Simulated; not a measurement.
# Sr2SO: normal modes and further scans, part 2 of 3

This session takes Sr2SO and sets out to relax the cell, get the zone-centre phonons and push the atoms along a low mode and relax.

DFT PBE, scalar-relativistic, plane waves, PAW. Earlier steps stand in the parts before.

## 9. Relaxing from there

File input.yaml:

```yaml
crystal:
  lattice:
    - [-4.037268385, 0.0, 0.0]
    - [0.0, 4.037268385, 5.714394761]
    - [0.0, 4.037268385, -5.714394761]
  atoms:
    - { symbol: Sr, position: [0.0, 0.4979073371, 0.5020926629] }
    - { symbol: Sr, position: [0.0, -0.0020926629, 0.0020926629] }
    - { symbol: Sr, position: [0.5, 0.5057071648, -0.0057071648] }
    - { symbol: Sr, position: [0.5, 0.0057071648, 0.4942928352] }
    - { symbol: S, position: [1.0, 0.7466712479, 0.2533287521] }
    - { symbol: S, position: [1.0, 0.2466712479, 0.7533287521] }
    - { symbol: O, position: [0.5, 0.2368752505, 0.2631247495] }
    - { symbol: O, position: [0.5, 0.7368752505, 0.7631247495] }
basis:
  ecutwfc: 420
kpoints:
  mp_grid: { grid: [8, 4, 4] }
hamiltonian:
  xc: pbe
scf:
  occupations: { method: gaussian, width: 0.05 }
output:
  forces: true
  stress: true
  eigenvalues: true
relax:
  adjacent_minimum: "off"
  f_tol: 0.008
  max_steps: 80
  cell: { stress_tol: 0.08 }
```

Started as:

```bash
$ dft run input.yaml --threads 2 --pin off --max-ram 5120MiB --backend cpu --events-out ev --progress --plain --runs-dir out
```

What it wrote:

```text
Warning: RAYON_NUM_THREADS=2 ignored (pool sized by the plan → 2); use --threads N
Engine: dft, aarch64-unknown-linux-gnu
Pseudopotentials: kind: paw
Pseudopotential: Sr, paw, valence charge 10, recommended cutoff 420 eV (normal), Sr.paw
Pseudopotential: S, paw, valence charge 6, recommended cutoff 420 eV (normal), S.paw
Pseudopotential: O, paw, valence charge 6, recommended cutoff 420 eV (normal), O.paw
Functional definition: PBE
  parameter kappa = 0.804
  parameter beta = 0.06672455060314922
  exchange = pbe_x(kappa = kappa, mu = beta*pi^2/3)
  correlation = pbe_c(beta = beta)
Crystal: 8 atoms, lattice volume = 186.284 Å³
Basis set: ecut = 420 eV, 3699 PW (Γ), exchange–correlation on 54×96×96 points (8 copies of the dense FFT grid, shifted against one another)
Bands: 40, of which v1, the nominal top of the filled ones, is band 32 counted from 1 (31 counted from 0)
Symmetry: 8 space group operations
Space group: P4mm (ITA 99), of the structure as read, at distance tolerance 5.7e-5 Å
k-points: 35 of 128 (time reversal used)
Non-local potential: Sr, projectors of the file, l = 0: 3, l = 1: 2, l = 2: 2
Non-local potential: S, projectors of the file, l = 0: 2, l = 1: 2, l = 2: 2
Non-local potential: O, projectors of the file, l = 0: 2, l = 1: 2, l = 2: 1
PAW form: soft (Blöchl's): semilocal exchange-correlation on the pseudo side does not see the compensation charge
PAW one-centre angular grid: Sr, 110 points (default); XC on 64 Gauss nodes
PAW one-centre angular grid: S, 110 points (default); XC on 64 Gauss nodes
PAW one-centre angular grid: O, 110 points (default); XC on 64 Gauss nodes
Initial density: superposition of atomic densities (neutral atoms: chi_scale 0, normalization atom), corrected by the library's trained network
Initial wavefunctions: pseudopotential atomic-orbital guess
Functional: x = pbe(κ = 0.804, μ = 0.2195149727645171), c = pbe(β = 0.06672455060314922)
SCF iter   1: F=—  HF=-17128.713939 eV  |F-HF|=—  |Δ(HF+E_count)|=         —  Δρ=9.58e-4  dr2=3.03e-3  ethr=1.77e-3  ⟨swp⟩=14.1  Hψ=8851  notcnv=0  defer=4
preconditioner: auto → Resta (q_TF=auto, 2.283 Å⁻¹)  ε∞=3.2  [insulator: Δε(μ)=2.306 eV  Ē_g=13.772 eV  σ=0.050 eV  W_gap=1.00  n_scr=36 (ndim 8)  ℏωp=20.4 eV  f_vac=0.000  D(μ)=0.00/eV (n_scr^D=0)  ε∞_Penn≈3.2]
SCF iter   2: F=—  HF=-17128.716799 eV  |F-HF|=—  |Δ(HF+E_count)|=   2.86e-3  Δρ=5.38e-4  dr2=1.27e-3  ethr=4.73e-6  ⟨swp⟩=2.8  Hψ=2995  notcnv=0  defer=23
SCF iter   3: F=—  HF=-17128.716759 eV  |F-HF|=—  |Δ(HF+E_count)|=   3.98e-5  Δρ=3.19e-4  dr2=2.59e-4  ethr=1.98e-6  ⟨swp⟩=2.9  Hψ=2532  notcnv=0  defer=23
SCF iter   4: F=—  HF=-17128.716691 eV  |F-HF|=—  |Δ(HF+E_count)|=   6.74e-5  Δρ=8.54e-5  dr2=2.25e-5  ethr=4.05e-7  ⟨swp⟩=2.0  Hψ=1798  notcnv=0  defer=23
SCF iter   5: F=—  HF=-17128.716835 eV  |F-HF|=—  |Δ(HF+E_count)|=   1.43e-4  Δρ=5.77e-5  dr2=6.51e-6  ethr=3.51e-8  ⟨swp⟩=2.0  Hψ=1913  notcnv=0  defer=23
SCF iter   6: F=—  HF=-17128.716834 eV  |F-HF|=—  |Δ(HF+E_count)|=   4.97e-7  Δρ=1.34e-5  dr2=4.62e-7  ethr=1.02e-8  ⟨swp⟩=2.0  Hψ=1541  notcnv=0  defer=23
SCF iter   7: F=-17128.716834 eV  HF=-17128.716834 eV  |F-HF|=1.30e-9  |Δ(HF+E_count)|=   8.89e-8  Δρ=2.17e-6  dr2=1.24e-8  ethr=1.56e-10  ⟨swp⟩=12.6  Hψ=7390  notcnv=0
SCF 1 converged in 7 iterations: F = -17128.716834 eV  dr2 = 1.24e-8
relax step   1: F+E_penalty+E_count = -17128.71683445 eV  Δ(F+E_penalty+E_count) = +0.000e0 eV  max|allowed force component| = 2.649e-1 eV/Å  Δτ_max = 0.0000 Å  P = +0.203 GPa  Ω = 186.284 Å³  (7 SCF iters, dr2 threshold 1.00e-7 eV, accepted)
Crystal: 8 atoms, lattice volume = 188.651 Å³
Initial density: handed on by an earlier stage of this run
Initial wavefunctions: those handed on with the density
iter 1 solved again at ethr=1.10e-3 eV; its pass at ethr=3.10e-3 eV (dr2=7.03e-1 eV) is discarded
SCF iter   1: F=—  HF=-17128.760879 eV  |F-HF|=—  |Δ(HF+E_count)|=         —  Δρ=1.22e-2  dr2=7.18e-1  ethr=1.10e-3  ⟨swp⟩=1.3  Hψ=8896  notcnv=0
preconditioner: auto → Resta (q_TF=auto, 2.278 Å⁻¹)  ε∞=3.2  [insulator: Δε(μ)=2.416 eV  Ē_g=13.751 eV  σ=0.050 eV  W_gap=1.00  n_scr=36 (ndim 8)  ℏωp=20.2 eV  f_vac=0.007  D(μ)=0.00/eV (n_scr^D=0)  ε∞_Penn≈3.2]
SCF iter   2: F=—  HF=-17128.576647 eV  |F-HF|=—  |Δ(HF+E_count)|=   1.84e-1  Δρ=4.80e-3  dr2=6.96e-2  ethr=1.10e-3  ⟨swp⟩=3.3  Hψ=2436  notcnv=0
SCF iter   3: F=—  HF=-17128.561089 eV  |F-HF|=—  |Δ(HF+E_count)|=   1.56e-2  Δρ=1.43e-3  dr2=2.42e-3  ethr=1.09e-4  ⟨swp⟩=3.2  Hψ=2778  notcnv=0
SCF iter   4: F=—  HF=-17128.562026 eV  |F-HF|=—  |Δ(HF+E_count)|=   9.37e-4  Δρ=2.36e-4  dr2=1.51e-4  ethr=3.78e-6  ⟨swp⟩=2.0  Hψ=2349  notcnv=0
SCF iter   5: F=—  HF=-17128.562057 eV  |F-HF|=—  |Δ(HF+E_count)|=   3.12e-5  Δρ=1.07e-4  dr2=2.38e-5  ethr=2.36e-7  ⟨swp⟩=2.4  Hψ=2200  notcnv=0
SCF iter   6: F=—  HF=-17128.562066 eV  |F-HF|=—  |Δ(HF+E_count)|=   9.20e-6  Δρ=3.42e-5  dr2=2.35e-6  ethr=3.71e-8  ⟨swp⟩=2.0  Hψ=2019  notcnv=0
SCF iter   7: F=-17128.562067 eV  HF=-17128.562067 eV  |F-HF|=1.06e-7  |Δ(HF+E_count)|=   1.18e-6  Δρ=6.92e-6  dr2=1.18e-7  ethr=1.25e-9  ⟨swp⟩=9.7  Hψ=7025  notcnv=0
SCF 2 converged in 7 iterations: F = -17128.562067 eV  dr2 = 1.18e-7
relax step   2: F+E_penalty+E_count = -17128.56206741 eV  Δ(F+E_penalty+E_count) = +1.548e-1 eV  max|allowed force component| = 1.037e0 eV/Å  Δτ_max = 0.1725 Å  P = -0.207 GPa  Ω = 188.651 Å³  energy of the carried Pulay correction = -1.932e-3 eV  (7 SCF iters, dr2 threshold 8.00e-7 eV, rejected (line search))
Crystal: 8 atoms, lattice volume = 187.272 Å³
Basis set: ecut = 420 eV, 3683 PW (Γ), exchange–correlation on 54×96×96 points (8 copies of the dense FFT grid, shifted against one another)
iter 1 solved again at ethr=5.24e-4 eV; its pass at ethr=3.10e-3 eV (dr2=3.35e-1 eV) is discarded
SCF iter   1: F=—  HF=-17128.870056 eV  |F-HF|=—  |Δ(HF+E_count)|=         —  Δρ=1.05e-2  dr2=3.47e-1  ethr=5.24e-4  ⟨swp⟩=1.9  Hψ=8385  notcnv=0
preconditioner: auto → Resta (q_TF=auto, 2.281 Å⁻¹)  ε∞=3.2  [insulator: Δε(μ)=2.315 eV  Ē_g=13.743 eV  σ=0.050 eV  W_gap=1.00  n_scr=36 (ndim 8)  ℏωp=20.3 eV  f_vac=0.000  D(μ)=0.00/eV (n_scr^D=0)  ε∞_Penn≈3.2]
SCF iter   2: F=—  HF=-17128.779702 eV  |F-HF|=—  |Δ(HF+E_count)|=   9.04e-2  Δρ=3.97e-3  dr2=3.09e-2  ethr=5.24e-4  ⟨swp⟩=3.2  Hψ=2505  notcnv=0
SCF iter   3: F=—  HF=-17128.772930 eV  |F-HF|=—  |Δ(HF+E_count)|=   6.77e-3  Δρ=1.05e-3  dr2=1.18e-3  ethr=4.82e-5  ⟨swp⟩=2.8  Hψ=2557  notcnv=0
SCF iter   4: F=—  HF=-17128.773511 eV  |F-HF|=—  |Δ(HF+E_count)|=   5.81e-4  Δρ=2.86e-4  dr2=1.59e-4  ethr=1.84e-6  ⟨swp⟩=2.0  Hψ=2337  notcnv=0
SCF iter   5: F=—  HF=-17128.773536 eV  |F-HF|=—  |Δ(HF+E_count)|=   2.53e-5  Δρ=6.22e-5  dr2=1.56e-5  ethr=2.49e-7  ⟨swp⟩=2.0  Hψ=1948  notcnv=0
SCF iter   6: F=—  HF=-17128.773590 eV  |F-HF|=—  |Δ(HF+E_count)|=   5.34e-5  Δρ=1.56e-5  dr2=6.01e-7  ethr=2.44e-8  ⟨swp⟩=2.6  Hψ=2433  notcnv=0
SCF iter   7: F=—  HF=-17128.773588 eV  |F-HF|=—  |Δ(HF+E_count)|=   1.81e-6  Δρ=3.62e-6  dr2=2.53e-8  ethr=9.39e-10  ⟨swp⟩=2.6  Hψ=2437  notcnv=0
SCF iter   8: F=—  HF=-17128.773588 eV  |F-HF|=—  |Δ(HF+E_count)|=   3.87e-8  Δρ=8.30e-7  dr2=1.58e-9  ethr=3.95e-11  ⟨swp⟩=2.1  Hψ=2374  notcnv=0
SCF iter   9: F=-17128.773588 eV  HF=-17128.773588 eV  |F-HF|=2.18e-11  |Δ(HF+E_count)|=   1.91e-9  Δρ=1.40e-7  dr2=5.03e-11  ethr=1.00e-12  ⟨swp⟩=8.1  Hψ=6627  notcnv=0
SCF 3 converged in 9 iterations: F = -17128.773588 eV  dr2 = 5.03e-11
relax step   3: F+E_penalty+E_count = -17128.77358799 eV  Δ(F+E_penalty+E_count) = -5.675e-2 eV  max|allowed force component| = 2.029e-1 eV/Å  Δτ_max = 0.0840 Å  P = +0.244 GPa  Ω = 187.272 Å³  energy of the carried Pulay correction = -8.099e-4 eV  (9 SCF iters, accepted)
[... from here on, the SCF cycles and remarks between the steps are left out ...]
relax step   4: F+E_penalty+E_count = -17128.81108731 eV  Δ(F+E_penalty+E_count) = -3.750e-2 eV  max|allowed force component| = 2.914e-1 eV/Å  Δτ_max = 0.0977 Å  P = +0.574 GPa  Ω = 188.885 Å³  energy of the carried Pulay correction = -2.123e-3 eV  (6 SCF iters, dr2 threshold 8.00e-7 eV, accepted)
relax step   5: F+E_penalty+E_count = -17128.83289544 eV  Δ(F+E_penalty+E_count) = -2.181e-2 eV  max|allowed force component| = 1.476e-1 eV/Å  Δτ_max = 0.0119 Å  P = -0.049 GPa  Ω = 190.528 Å³  energy of the carried Pulay correction = -3.449e-3 eV  (6 SCF iters, dr2 threshold 8.00e-7 eV, accepted)
relax step   6: F+E_penalty+E_count = -17128.84219262 eV  Δ(F+E_penalty+E_count) = -9.297e-3 eV  max|allowed force component| = 4.339e-2 eV/Å  Δτ_max = 0.0259 Å  P = -0.201 GPa  Ω = 191.836 Å³  energy of the carried Pulay correction = -4.495e-3 eV  (6 SCF iters, dr2 threshold 8.00e-7 eV, accepted)
relax step   7: F+E_penalty+E_count = -17128.84511022 eV  Δ(F+E_penalty+E_count) = -2.918e-3 eV  max|allowed force component| = 2.274e-2 eV/Å  Δτ_max = 0.0130 Å  P = +0.054 GPa  Ω = 190.729 Å³  energy of the carried Pulay correction = -3.610e-3 eV  (6 SCF iters, dr2 threshold 3.04e-7 eV, accepted)
relax step   8: F+E_penalty+E_count = -17128.84510439 eV  Δ(F+E_penalty+E_count) = +5.834e-6 eV  max|allowed force component| = 6.540e-3 eV/Å  Δτ_max = 0.0048 Å  P = +0.012 GPa  Ω = 190.922 Å³  energy of the carried Pulay correction = -3.765e-3 eV  (6 SCF iters, dr2 threshold 3.23e-8 eV, accepted)
relax step   9: F+E_penalty+E_count = -17128.85179102 eV  Δ(F+E_penalty+E_count) = -6.687e-3 eV  max|allowed force component| = 6.757e-3 eV/Å  Δτ_max = 0.0000 Å  P = +0.065 GPa  Ω = 190.922 Å³  stress off target by 1.31e-1 GPa  SCF on the basis re-selected at this cell (its energy is not comparable with the rows above)  (6 SCF iters)
relax step  10: F+E_penalty+E_count = -17128.85170215 eV  Δ(F+E_penalty+E_count) = +8.887e-5 eV  max|allowed force component| = 6.785e-3 eV/Å  Δτ_max = 0.0048 Å  P = -0.005 GPa  Ω = 191.270 Å³  energy of the carried Pulay correction = -2.901e-4 eV  (6 SCF iters, dr2 threshold 4.32e-8 eV, accepted)
Basis set: ecut = 420 eV, 3695 PW (Γ), exchange–correlation on 54×100×100 points (8 copies of the dense FFT grid, shifted against one another)
iter 1 solved again at ethr=5.37e-7 eV; its pass at ethr=3.10e-3 eV (dr2=3.43e-4 eV) is discarded
SCF iter   1: F=—  HF=-17128.851771 eV  |F-HF|=—  |Δ(HF+E_count)|=         —  Δρ=1.70e-5  dr2=3.97e-8  ethr=5.37e-7  ⟨swp⟩=3.2  Hψ=12820  notcnv=0
eigensolver tolerance schedule: the retry pair's looser diagonalisation over-reported the residual by 8653.71 of it (diagonalisation noise at an unbounded share of the residual, at the tolerance the schedule requests for it); recorded, not acted on — ethr = c·dr2/N_el stays at c = 1.0e-1
preconditioner: auto → Resta (q_TF=auto, 2.273 Å⁻¹)  ε∞=3.1  [insulator: Δε(μ)=2.752 eV  Ē_g=13.730 eV  σ=0.050 eV  W_gap=1.00  n_scr=36 (ndim 8)  ℏωp=20.1 eV  f_vac=0.002  D(μ)=0.00/eV (n_scr^D=0)  ε∞_Penn≈3.1]
SCF iter   2: F=—  HF=-17128.851959 eV  |F-HF|=—  |Δ(HF+E_count)|=   1.88e-4  Δρ=8.41e-6  dr2=1.10e-8  ethr=6.20e-11  ⟨swp⟩=4.0  Hψ=3970  notcnv=0
SCF iter   3: F=—  HF=-17128.851960 eV  |F-HF|=—  |Δ(HF+E_count)|=   1.89e-6  Δρ=3.35e-6  dr2=1.40e-9  ethr=1.72e-11  ⟨swp⟩=2.0  Hψ=1916  notcnv=0
iter 4 did not close the SCF: its close was put off for the readings that it lacked (scf_convergence_deferred on its scf_iter line)
SCF iter   4: F=-17128.851961 eV  HF=-17128.851961 eV  |F-HF|=2.18e-11  |Δ(HF+E_count)|=   3.48e-7  Δρ=1.52e-7  dr2=4.26e-11  ethr=2.19e-12  ⟨swp⟩=2.0  Hψ=2380  notcnv=0
iter 5 did not close the SCF: its close was put off for the readings that it lacked (scf_convergence_deferred on its scf_iter line)
SCF iter   5: F=-17128.851961 eV  HF=-17128.851961 eV  |F-HF|=7.28e-12  |Δ(HF+E_count)|=  2.91e-11  Δρ=4.01e-8  dr2=4.82e-12  ethr=1.00e-12  ⟨swp⟩=1.0  Hψ=1400  notcnv=0
iter 6 did not close the SCF: its close was put off for the readings that it lacked (scf_convergence_deferred on its scf_iter line)
SCF iter   6: F=-17128.851961 eV  HF=-17128.851961 eV  |F-HF|=0.00e0  |Δ(HF+E_count)|=  7.28e-12  Δρ=1.11e-8  dr2=2.99e-13  ethr=1.00e-12  ⟨swp⟩=1.0  Hψ=1400  notcnv=0
iter 7 did not close the SCF: its close was put off for the readings that it lacked (scf_convergence_deferred on its scf_iter line)
SCF iter   7: F=-17128.851961 eV  HF=-17128.851961 eV  |F-HF|=0.00e0  |Δ(HF+E_count)|=    0.00e0  Δρ=4.23e-9  dr2=3.25e-14  ethr=1.00e-12  ⟨swp⟩=1.0  Hψ=1400  notcnv=0
SCF iter   8: F=-17128.851961 eV  HF=-17128.851961 eV  |F-HF|=3.64e-12  |Δ(HF+E_count)|=  3.64e-12  Δρ=1.48e-9  dr2=2.96e-15  ethr=1.00e-12  ⟨swp⟩=2.5  Hψ=3415  notcnv=0
SCF 11 converged in 8 iterations: F = -17128.851961 eV  dr2 = 2.96e-15
relax step  11: F+E_penalty+E_count = -17128.85196084 eV  Δ(F+E_penalty+E_count) = -2.587e-4 eV  max|allowed force component| = 6.794e-3 eV/Å  Δτ_max = 0.0000 Å  P = -0.004 GPa  Ω = 191.270 Å³  stress off target by 5.73e-3 GPa  SCF on the basis re-selected at this cell (its energy is not comparable with the rows above)  (8 SCF iters)
basis re-selected at this cell: Δ(F+E_penalty+E_count) = -2.587e-4 eV, ΔP = +0.001 GPa vs the last step (what re-selecting the basis moved, of the pressure what is left beyond the Pulay correction that the steps carried, after the strain that the cell walked since its last selection, with what the two solves' SCF thresholds leave and, on support functions, any second-order correction that the steps lacked; it is no measure of the basis error at this ecutwfc). The dense FFT grid was sized anew with the basis: this SCF ran on 27×50×50 points, the steps before it on 27×48×48, so part of this shift can come from that change (see relax.cell in the input reference). This SCF's stress stands 5.73e-3 GPa from its target on what of the cell is left free (relax.cell.stress_tol is 8.00e-2 GPa) and its largest allowed force component is 6.79e-3 eV/Å (relax.f_tol is 8.00e-3 eV/Å): within both
SCF converged after 8 iterations
Free energy (F): -17128.851961 eV
Harris-Foulkes:  -17128.851961 eV  (|F-HF|=3.64e-12)
Internal energy: -17128.851961 eV  (E = F + TS)
E sigma→0 (E₀):  -17128.851961 eV
Fermi energy:    7.233187 eV
--- Per-component energies (eV) ---
  E_band       = -374.096457
  E_kinetic    = 1547.632271
  E_local      = -3551.070747  (includes V_loc(G=0)·N_el)
  E_nonlocal   = 960.377559
  E_hartree    = 964.870733
  E_xc         = -1040.969375
  E_vxc        = -1018.869756  (∫ρ·V_xc dr)
  E_paw        = -12293.799968  (= ΣΔE_a)
  E_vpaw       = -241.911989  (= ΣTr[D̂ρ^β])
  E_aug_tail   = 0.004738  (compensation charges beyond the density's cutoff)
  E_ewald      = -3715.897173
  E_smearing   = -0.000000  (= −TS)
  E_closure    = 0.000000  (closes the sum)
  Σ components = -17128.851961   (vs F -17128.851961, Δ=0.00e0)
--- Forces (eV/Å), atoms counted from 1 ---
  atom   1  Sr     0.00000000     0.00000000     0.00679369
  atom   2  Sr     0.00000000     0.00000000     0.00679369
  atom   3  Sr     0.00000000     0.00000000    -0.00119939
  atom   4  Sr     0.00000000     0.00000000    -0.00119939
  atom   5  S     -0.00000000     0.00000000    -0.00072714
  atom   6  S     -0.00000000     0.00000000    -0.00072714
  atom   7  O      0.00000000     0.00000000    -0.00486744
  atom   8  O      0.00000000     0.00000000    -0.00486744
  max |Σ_I F_I| component: 5.51e-7 eV/Å
--- Stress (GPa, compression-positive) ---
       -0.003475       0.000000      -0.000000
        0.000000      -0.003639       0.000000
       -0.000000       0.000000      -0.005731
  P = ⅓ Tr σ = -0.0043 GPa (-0.043 kbar)
--- Band table (eV; the first three rows and the last of 35) ---
  k-point 0: bands = ["-27.5761", "-27.5632", "-26.8380", "-26.8229", "-10.2412", "-9.8886", "-9.8591", "-9.4772", "-9.4772", "-9.4388", "-9.4304", "-9.2536", "-9.1280", "-8.9255", "-8.9255", "-8.8825", "-8.0361", "-7.6756", "-5.0206", "-4.0503", "3.3704", "3.7222", "4.6723", "4.6771", "5.0330", "5.3107", "5.4140", "5.6989", "5.6989", "5.8318", "5.8415", "5.8416", "8.6089", "8.9641", "10.9050", "10.9455", "11.2465", "11.2466", "11.7146", "11.8108"]
  k-point 1: bands = ["-27.5742", "-27.5650", "-26.8359", "-26.8252", "-10.1781", "-9.8831", "-9.8459", "-9.6410", "-9.4708", "-9.4437", "-9.3094", "-9.2387", "-9.1508", "-9.0065", "-8.9202", "-8.8898", "-7.9700", "-7.7184", "-4.8709", "-4.1882", "3.6256", "3.8807", "4.5449", "4.8029", "5.0980", "5.2540", "5.3811", "5.4597", "5.5301", "5.5640", "5.7483", "5.7949", "9.0455", "9.5406", "10.6842", "10.8822", "11.1852", "11.3231", "11.3634", "11.7282"]
  k-point 2: bands = ["-27.5696", "-27.5696", "-26.8306", "-26.8306", "-10.0184", "-10.0184", "-9.7598", "-9.7598", "-9.4565", "-9.4565", "-9.2303", "-9.2303", "-9.1422", "-9.1422", "-8.9060", "-8.9060", "-7.8334", "-7.8334", "-4.5238", "-4.5238", "4.1619", "4.1619", "4.4156", "4.4156", "5.1444", "5.1444", "5.2705", "5.2705", "5.5573", "5.5573", "5.6100", "5.6100", "10.0467", "10.0467", "10.4925", "10.4925", "11.0004", "11.0004", "11.6348", "11.6348"]
  k-point 34: bands = ["-27.5632", "-27.5521", "-26.8229", "-26.8086", "-10.2412", "-9.8886", "-9.6718", "-9.6718", "-9.6707", "-9.5255", "-9.4388", "-9.2537", "-9.1526", "-9.1526", "-9.1281", "-8.8825", "-7.9859", "-7.6756", "-4.8100", "-4.0503", "3.3704", "3.7222", "4.6723", "4.8122", "4.8122", "5.0330", "5.2171", "5.3107", "5.4140", "5.4485", "5.4485", "5.8539", "9.1289", "9.1289", "10.9455", "11.5545", "11.7146", "11.8108", "12.2382", "12.5929"]
--- Relaxed structure (9 steps of the walk, 8 accepted, 2 SCFs on fresh bases) ---
  F+E_penalty+E_count = -17128.85196084 eV   max|allowed force component| = 6.794e-3 eV/Å   (the final SCF, on the basis selected at the relaxed cell)
  cell:  # Å, volume = 191.2698 Å³
    - [-4.00249828515789, 0.0, 2.7016351287978807e-34]
    - [-3.8239245336017393e-34, 4.002509725831317, 5.969705024958343]
    - [3.8239245336017393e-34, 4.002509725831317, -5.969705024958343]
  atoms:
    - { symbol: Sr, position: [6.699028017112912e-35, 0.49713099182227755, 0.5028690081777225] }
    - { symbol: Sr, position: [6.624490848633213e-35, -0.002869008177722475, 0.002869008177722475] }
    - { symbol: Sr, position: [0.5, 0.5238817239617941, -0.02388172396179411] }
    - { symbol: Sr, position: [0.5, 0.023881723961794166, 0.47611827603820583] }
    - { symbol: S, position: [1.0, 0.7417585665653285, 0.25824143343467154] }
    - { symbol: S, position: [1.0, 0.24175856656532857, 0.7582414334346714] }
    - { symbol: O, position: [0.5, 0.22438971795059987, 0.27561028204940013] }
    - { symbol: O, position: [0.5, 0.7243897179505998, 0.7756102820494] }
```

Wall time 2.9 min (2 threads of Arm Neoverse V1, shared host); peak memory 0.53 GiB.

Relaxation path:

```
step  E - E(step 1) (eV/cell)  largest force component (eV/Å)  pressure (GPa)  volume (Å³)
   1                   0.0000                          0.2649            0.20       186.28
   2                   0.1548                          1.0365           -0.21       188.65
   3                  -0.0568                          0.2029            0.24       187.27
   4                  -0.0943                          0.2914            0.57       188.89
   5                  -0.1161                          0.1476           -0.05       190.53
   6                  -0.1254                          0.0434           -0.20       191.84
   7                  -0.1283                          0.0227            0.05       190.73
   8                  -0.1283                          0.0065            0.01       190.92
   9                  -0.1350                          0.0068            0.06       190.92
  10                  -0.1349                          0.0068           -0.01       191.27
  11                  -0.1351                          0.0068            0.00       191.27
```

Step 1 is the start. Steps 9, 11 each repeat the geometry before them on a plane-wave basis chosen anew, so the energy can jump there without any move. Step 2 was tried and not accepted.

|  | before | after | change |
| --- | --- | --- | --- |
| a (Å) | 4.037 | 4.002 | -0.9 % |
| b (Å) | 6.997 | 7.187 | +2.7 % |
| c (Å) | 6.997 | 7.187 | +2.7 % |
| α (°) | 109.52 | 112.32 | +2.6 % |
| volume (Å³/atom) | 23.29 | 23.91 | +2.7 % |
| shortest distance (Å) | 2.642 | 2.394 | -9.4 % |
| space group (0.01 Å) | P4mm | P4mm | same |

Forces and stress were held to the start's 8 operations: a distortion of lower symmetry was not tested.

(Continued in part 3 of 3.)
